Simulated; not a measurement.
# YHg2 (P6/mmm): convergence with k mesh

Aim: find how far k mesh must go before the results for YHg2 settle, at r2SCAN. This setting moves, with any that are tied to it; all else stays.

Program: an electronic-structure code. These are calculated values, not measurements. Logs are shortened: lines on timing, memory, paths and dates and some standing lists are left out, and cuts for length are marked.

### 1 The structure

Symmetry: P6/mmm, No. 191, hexagonal system. The conventional cell has a = 4.771 Å, b = 4.771 Å, c = 3.536 Å, α = 90.00°, β = 90.00°, γ = 120.00°. Around Hg (site symmetry -6m2) lie 3 Hg at 2.75 Å. Around Y (site symmetry 6/mmm) lie 12 Hg at 3.27 Å and 2 Y at 3.54 Å.

### 2 With k mesh 2 × 2 × 2

input.yaml reads:

```yaml
crystal:
  lattice:
    - [4.771, 0.0, 0.0]
    - [-2.3855, 4.1318072015, 0.0]
    - [0.0, 0.0, 3.536]
  atoms:
    - { symbol: Hg, position: [0.6666666667, 0.3333333333, 0.5] }
    - { symbol: Hg, position: [0.3333333333, 0.6666666667, 0.5] }
    - { symbol: "Y", position: [0.0, 0.0, 0.0] }
hamiltonian:
  xc: r2scan
  pseudopotentials: { kind: paw }
kpoints:
  mp_grid: { grid: [2, 2, 2] }
scf:
  occupations: { method: methfessel_paxton, width: 0.1 }
output:
  forces: true
  stress: true
  eigenvalues: true
```

Potentials or basis: built-in PAW.

Started as:

```bash
> dft run input.yaml --threads 2 --pin off --max-ram 5632MiB --backend cpu --events-out ev --progress --plain --runs-dir out
```

It took 1.8 s on 2 threads of Arm Neoverse V1, shared host; peak memory 0.45 GiB.

Results:

| Property | Result |
| --- | --- |
| Free energy | -31516.5772 eV |
| Pressure | -0.4 GPa |
| Band gap on the k mesh | none (metal or under the smearing width) |

### 3 With k mesh 3 × 3 × 3

input.yaml: that of step 2 with these lines changed.

```diff
@@ -13,3 +13,3 @@
 kpoints:
-  mp_grid: { grid: [2, 2, 2] }
+  mp_grid: { grid: [3, 3, 3] }
 scf:
```

Potentials or basis: built-in PAW.

Started as:

```bash
> dft run input.yaml --threads 2 --pin off --max-ram 5632MiB --backend cpu --events-out ev --progress --plain --runs-dir out
```

Run time: 1.9 s. Hardware: 2 threads of Arm Neoverse V1, shared host; peak memory 0.45 GiB.

Results:

```
Free energy            : -31516.6305 eV
Pressure               : 3.3 GPa
Band gap on the k mesh : none (metal or under the smearing width)
```

### 4 With k mesh 3 × 3 × 4

input.yaml: that of step 3 with these lines changed.

```diff
@@ -13,3 +13,3 @@
 kpoints:
-  mp_grid: { grid: [3, 3, 3] }
+  mp_grid: { grid: [3, 3, 4] }
 scf:
```

Started as:

```bash
> dft run input.yaml --threads 2 --pin off --max-ram 5632MiB --backend cpu --events-out ev --progress --plain --runs-dir out
```

Wall time 2.4 s (2 threads of Arm Neoverse V1, shared host); peak memory 0.46 GiB.

What came out:

```yaml
Free_energy: -31516.6516 eV
Pressure: 2.3 GPa
Band_gap_on_the_k_mesh: none (metal or under the smearing width)
```

### 5 With k mesh 4 × 4 × 4

input.yaml: that of step 4 with these lines changed.

```diff
@@ -13,3 +13,3 @@
 kpoints:
-  mp_grid: { grid: [3, 3, 4] }
+  mp_grid: { grid: [4, 4, 4] }
 scf:
```

Started as:

```bash
> dft run input.yaml --threads 2 --pin off --max-ram 5632MiB --backend cpu --events-out ev --progress --plain --runs-dir out
```

Wall time 2.8 s (2 threads of Arm Neoverse V1, shared host); peak memory 0.47 GiB.

What came out:

```yaml
Free_energy: -31516.7911 eV
Pressure: 2.6 GPa
Band_gap_on_the_k_mesh: none (metal or under the smearing width)
```

### 6 With k mesh 5 × 5 × 6

input.yaml: that of step 5 with these lines changed.

```diff
@@ -13,3 +13,3 @@
 kpoints:
-  mp_grid: { grid: [4, 4, 4] }
+  mp_grid: { grid: [5, 5, 6] }
 scf:
```

Potentials or basis: built-in PAW.

Started as:

```bash
> dft run input.yaml --threads 2 --pin off --max-ram 5632MiB --backend cpu --events-out ev --progress --plain --runs-dir out
```

Wall time 3.6 s (2 threads of Arm Neoverse V1, shared host); peak memory 0.49 GiB.

The run converged. Its results:

- Free energy: -31516.8118 eV
- Pressure: 3.0 GPa
- Band gap on the k mesh: none (metal or under the smearing width)

### 7 With k mesh 6 × 6 × 7

input.yaml: that of step 6 with these lines changed.

```diff
@@ -13,3 +13,3 @@
 kpoints:
-  mp_grid: { grid: [5, 5, 6] }
+  mp_grid: { grid: [6, 6, 7] }
 scf:
```

Started as:

```bash
> dft run input.yaml --threads 2 --pin off --max-ram 5632MiB --backend cpu --events-out ev --progress --plain --runs-dir out
```

Run time: 4.8 s. Hardware: 2 threads of Arm Neoverse V1, shared host; peak memory 0.52 GiB.

The run converged. Its results:

```
Free energy            : -31516.8313 eV
Pressure               : 2.8 GPa
Band gap on the k mesh : none (metal or under the smearing width)
```

### 8 With k mesh 7 × 7 × 9

input.yaml: that of step 7 with these lines changed.

```diff
@@ -13,3 +13,3 @@
 kpoints:
-  mp_grid: { grid: [6, 6, 7] }
+  mp_grid: { grid: [7, 7, 9] }
 scf:
```

Started as:

```bash
> dft run input.yaml --threads 2 --pin off --max-ram 5632MiB --backend cpu --events-out ev --progress --plain --runs-dir out
```

It took 6.2 s on 2 threads of Arm Neoverse V1, shared host; peak memory 0.53 GiB.

Results (log left out):

* Free energy: -31516.8247 eV
* Pressure: 3.0 GPa
* Band gap on the k mesh: none (metal or under the smearing width)

### 9 With k mesh 9 × 9 × 10

input.yaml: that of step 8 with these lines changed.

```diff
@@ -13,3 +13,3 @@
 kpoints:
-  mp_grid: { grid: [7, 7, 9] }
+  mp_grid: { grid: [9, 9, 10] }
 scf:
```

Potentials or basis: built-in PAW.

Started as:

```bash
> dft run input.yaml --threads 2 --pin off --max-ram 5632MiB --backend cpu --events-out ev --progress --plain --runs-dir out
```

Run time: 11 s. Hardware: 2 threads of Arm Neoverse V1, shared host; peak memory 0.58 GiB.

Results (log left out):

- Free energy: -31516.8393 eV
- Pressure: 2.9 GPa
- Band gap on the k mesh: none (metal or under the smearing width)

### 10 With k mesh 11 × 11 × 12

input.yaml: that of step 9 with these lines changed.

```diff
@@ -13,3 +13,3 @@
 kpoints:
-  mp_grid: { grid: [9, 9, 10] }
+  mp_grid: { grid: [11, 11, 12] }
 scf:
```

Potentials or basis: built-in PAW.

Started as:

```bash
> dft run input.yaml --threads 2 --pin off --max-ram 5632MiB --backend cpu --events-out ev --progress --plain --runs-dir out
```

Log:

```text
Warning: RAYON_NUM_THREADS=2 ignored (pool sized by the plan → 2); use --threads N
Engine: dft, aarch64-unknown-linux-gnu
Pseudopotentials: kind: paw
Pseudopotential: Hg, paw, valence charge 20, recommended cutoff 500 eV (meta_gga), Hg.paw
Pseudopotential: Y, paw, valence charge 11, recommended cutoff 500 eV (meta_gga), Y.paw
Functional definition: r2SCAN
  parameter k0 = 0.174
  parameter k1 = 0.065
  parameter a1 = 4.9479
  exchange = r2scan_x(k0 = k0, k1 = k1, a1 = a1)
  correlation = r2scan_c
Crystal: 3 atoms, lattice volume = 69.705 Å³
Basis set: ecut = 500 eV, 1771 PW (Γ), exchange–correlation on 144×144×108 points (64 copies of the dense FFT grid, shifted against one another)
Bands: 31, of which v1, the nominal top of the filled ones, is band 26 counted from 1 (25 counted from 0)
Symmetry: 24 space group operations
Space group: P6/mmm (ITA 191), of the structure as read, at distance tolerance 4.1e-5 Å
k-points: 112 of 1452
Non-local potential: Hg, projectors of the file, l = 0: 3, l = 1: 2, l = 2: 2, l = 3: 1
Non-local potential: Y, projectors of the file, l = 0: 3, l = 1: 2, l = 2: 2, l = 3: 1
PAW form: soft (Blöchl's): semilocal exchange-correlation on the pseudo side does not see the compensation charge
PAW frozen core: Hg, regenerated for the run's functional (the file was generated under x = pbe(κ = 0.804, μ = 0.2195149727645171), c = pbe(β = 0.06672455060314922))
PAW frozen core: Y, regenerated for the run's functional (the file was generated under x = pbe(κ = 0.804, μ = 0.2195149727645171), c = pbe(β = 0.06672455060314922))
PAW one-centre angular grid: Hg, 590 points (default); XC on 160 Gauss nodes
PAW one-centre angular grid: Y, 590 points (default); XC on 160 Gauss nodes
Initial density: superposition of atomic densities (neutral atoms: chi_scale 0, normalization atom), corrected by the library's trained network
Initial wavefunctions: pseudopotential atomic-orbital guess
Functional: x = r2scan, c = r2scan; τ floored in thin density (d = 2e-4 eV/Å³)
SCF iter   1: F=—  HF=-31516.837338 eV  |F-HF|=—  |Δ(HF+E_count)|=         —  Δρ=1.02e-2  dr2=1.70e-1  dr2_τ=2.19e-2  ethr=1.77e-3  ⟨swp⟩=5.5  Hψ=12417  notcnv=0
preconditioner: auto → Kerker (q_TF=auto, 2.590 Å⁻¹)  [metal: Δε(μ)=0.007 eV  Ē_g=13.017 eV  σ=0.100 eV  W_gap=0.06  n_scr=20 (ndim 8)  ℏωp=25.5 eV  f_vac=0.000  D(μ)=1.73/eV (n_scr^D=8)]
SCF iter   2: F=—  HF=-31516.848806 eV  |F-HF|=—  |Δ(HF+E_count)|=   1.15e-2  S|Δr|=    0.00e0  Δρ=5.94e-3  dr2=7.01e-2  dr2_τ=1.34e-3  ethr=3.33e-4  ⟨swp⟩=2.0  Hψ=4854  notcnv=0  defer=96
SCF iter   3: F=—  HF=-31516.835299 eV  |F-HF|=—  |Δ(HF+E_count)|=   1.35e-2  S|Δr|=    0.00e0  Δρ=1.28e-3  dr2=1.53e-3  dr2_τ=3.58e-4  ethr=1.37e-4  ⟨swp⟩=2.5  Hψ=5494  notcnv=0  defer=96
SCF iter   4: F=—  HF=-31516.835871 eV  |F-HF|=—  |Δ(HF+E_count)|=   5.72e-4  S|Δr|=    0.00e0  Δρ=4.38e-4  dr2=3.10e-4  dr2_τ=8.19e-6  ethr=3.00e-6  ⟨swp⟩=2.6  Hψ=5685  notcnv=0  defer=94
SCF iter   5: F=—  HF=-31516.835886 eV  |F-HF|=—  |Δ(HF+E_count)|=   1.52e-5  S|Δr|=    0.00e0  Δρ=1.10e-4  dr2=5.57e-6  dr2_τ=8.20e-7  ethr=6.07e-7  ⟨swp⟩=2.3  Hψ=4966  notcnv=0  defer=94
SCF iter   6: F=—  HF=-31516.835896 eV  |F-HF|=—  |Δ(HF+E_count)|=   9.33e-6  S|Δr|=    0.00e0  Δρ=2.69e-5  dr2=7.99e-7  dr2_τ=3.08e-8  ethr=1.09e-8  ⟨swp⟩=2.0  Hψ=5397  notcnv=0  defer=93
SCF iter   7: F=—  HF=-31516.835896 eV  |F-HF|=—  |Δ(HF+E_count)|=   5.59e-7  S|Δr|=    0.00e0  Δρ=9.58e-6  dr2=1.10e-7  dr2_τ=3.63e-9  ethr=1.57e-9  ⟨swp⟩=2.0  Hψ=4660  notcnv=0  defer=93
SCF iter   8: F=-31516.835896 eV  HF=-31516.835896 eV  |F-HF|=5.53e-9  |Δ(HF+E_count)|=   8.95e-8  S|Δr|=    0.00e0  Δρ=3.07e-6  dr2=1.02e-8  dr2_τ=2.56e-10  ethr=1.96e-10  ⟨swp⟩=8.6  Hψ=12820  notcnv=0
SCF 1 converged in 8 iterations: F = -31516.835896 eV  dr2 = 1.02e-8
SCF converged after 8 iterations
Stability not checked: this state was not tested for a lower state beside it, because cold or Methfessel-Paxton smearing, or corrected tetrahedra, fill the levels in a way that the test cannot read (fill_not_monotonic; see scf.lower_state_search)
Free energy (F): -31516.835896 eV
Harris-Foulkes:  -31516.835896 eV  (|F-HF|=5.53e-9)
Internal energy: -31516.834239 eV  (E = F + TS)
E sigma→0 (E₀):  -31516.835482 eV
Entropy (-TS):   -0.001658 eV (-0.553 meV/atom)
Fermi energy:    15.360503 eV
Step filling:    the computed levels leave a gap of 0.0000 eV = 0.0 smearing widths at the electron count; against every level under it full and every level over it empty, smearing changes F+E_penalty+E_count by -0.654 meV and its σ→0 estimate by -0.240 meV
--- Per-component energies (eV) ---
  E_band       = -900.561203
  E_kinetic    = 1513.682867
  E_local      = -5982.018858  (includes V_loc(G=0)·N_el)
  E_nonlocal   = 190.859909
  E_hartree    = 2547.598780
  E_xc         = -588.203755
  E_vxc        = -807.717444  (∫ρ·V_xc dr)
  E_paw        = -22780.025250  (= ΣΔE_a)
  E_vpaw       = -963.463719  (= ΣTr[D̂ρ^β])
  E_aug_tail   = 0.000770  (compensation charges beyond the density's cutoff)
  E_vtau       = 52.895154  (kinetic-family band-sum trace: ∫τ·v_τ [+ j·A + Jᵃ·Aᵃ] dr)
  E_ewald      = -6418.276893
  E_core_change = -0.451809  (= ΣΔE_core)
  E_smearing   = -0.001658  (= −TS)
  E_closure    = -0.000000  (closes the sum)
  Σ components = -31516.835896   (vs F -31516.835896, Δ=0.00e0)
--- Forces (eV/Å), atoms counted from 1 ---
  atom   1  Hg    -0.00000000     0.00000000     0.00000000
  atom   2  Hg     0.00000000    -0.00000000     0.00000000
  atom   3  Y     -0.00000000    -0.00000000     0.00000000
  max |Σ_I F_I| component: 1.85e-17 eV/Å
--- Stress (GPa, compression-positive) ---
        3.742979       0.000000       0.000000
        0.000000       3.742979       0.000000
        0.000000       0.000000       1.257574
  P = ⅓ Tr σ = 2.9145 GPa (29.145 kbar)
--- Band table (eV; the first three rows and the last of 112) ---
  k-point 0: bands = ["-102.7467", "-102.7377", "-50.5976", "-50.5976", "-50.5176", "-50.4985", "-50.4952", "-50.4952", "-29.6690", "-8.9834", "-8.9834", "-8.8331", "5.5189", "6.7330", "7.0302", "7.0302", "7.1926", "7.1926", "7.3623", "7.3623", "7.6365", "8.0699", "8.0699", "14.4687", "14.4687", "15.3521", "16.0689", "18.7164", "18.7164", "19.9152", "20.2763"]
  k-point 1: bands = ["-102.7467", "-102.7377", "-50.5975", "-50.5975", "-50.5180", "-50.4989", "-50.4952", "-50.4952", "-29.6672", "-8.9806", "-8.9806", "-8.8578", "5.5727", "6.8181", "7.0241", "7.0241", "7.1647", "7.1647", "7.3520", "7.3520", "7.6927", "8.0605", "8.0605", "14.5980", "14.5980", "15.4574", "16.1268", "18.3535", "18.3535", "19.1471", "20.7326"]
  k-point 2: bands = ["-102.7467", "-102.7377", "-50.5975", "-50.5975", "-50.5190", "-50.4998", "-50.4952", "-50.4952", "-29.6623", "-8.9729", "-8.9729", "-8.9247", "5.7078", "6.9866", "6.9866", "7.0889", "7.1123", "7.1123", "7.3237", "7.3237", "7.8495", "8.0348", "8.0348", "14.9716", "14.9716", "15.5854", "16.3077", "17.7508", "17.7508", "17.9723", "21.6122"]
  k-point 111: bands = ["-102.7426", "-102.7416", "-50.6067", "-50.5527", "-50.5396", "-50.5144", "-50.5123", "-50.4853", "-29.6416", "-9.1774", "-8.9584", "-8.9553", "6.1160", "6.4789", "6.5965", "6.6020", "7.1814", "7.3367", "8.1334", "8.2247", "8.2521", "8.9191", "10.5098", "10.8970", "14.4432", "14.4494", "14.5602", "18.5330", "18.8950", "19.1641", "19.2558"]
```

Wall time 16 s (2 threads of Arm Neoverse V1, shared host); peak memory 0.64 GiB.

What came out:

```
Free energy            : -31516.8359 eV
Pressure               : 2.9 GPa
Band gap on the k mesh : none (metal or under the smearing width)
```

### 11 Summary

| k mesh | energy less the tightest run, at zero smearing (meV/atom) | pressure (GPa) | SCF cycles | CPU time (s) | peak memory (GiB) |
| --- | --- | --- | --- | --- | --- |
| 2 × 2 × 2 | 86.35 | -0.37 | 8 | 3.3 | 0.45 |
| 3 × 3 × 3 | 68.50 | 3.26 | 7 | 3.6 | 0.45 |
| 3 × 3 × 4 | 61.30 | 2.28 | 8 | 4.6 | 0.46 |
| 4 × 4 × 4 | 15.42 | 2.56 | 8 | 5.4 | 0.47 |
| 5 × 5 × 6 | 7.70 | 3.00 | 7 | 7 | 0.49 |
| 6 × 6 × 7 | 1.59 | 2.84 | 7 | 9.3 | 0.52 |
| 7 × 7 × 9 | 3.77 | 3.02 | 7 | 12 | 0.53 |
| 9 × 9 × 10 | -1.23 | 2.92 | 8 | 21 | 0.58 |
| 11 × 11 × 12 | 0.00 | 2.91 | 8 | 32 | 0.64 |

Against the tightest run, the pressure stays within 0.1 GPa from 9 × 9 × 10 on. Not settled before the last step: the energy (to 1 meV/atom). Meshes of other sizes hit other points, so gaps and Fermi surfaces needn't settle smoothly. The tightest run that finished is the yardstick and may itself not be fully converged.

Caveats: the PAW data sets come from PBE, with cores solved anew for the run's functional, which leaves a small shift of forces and pressure.
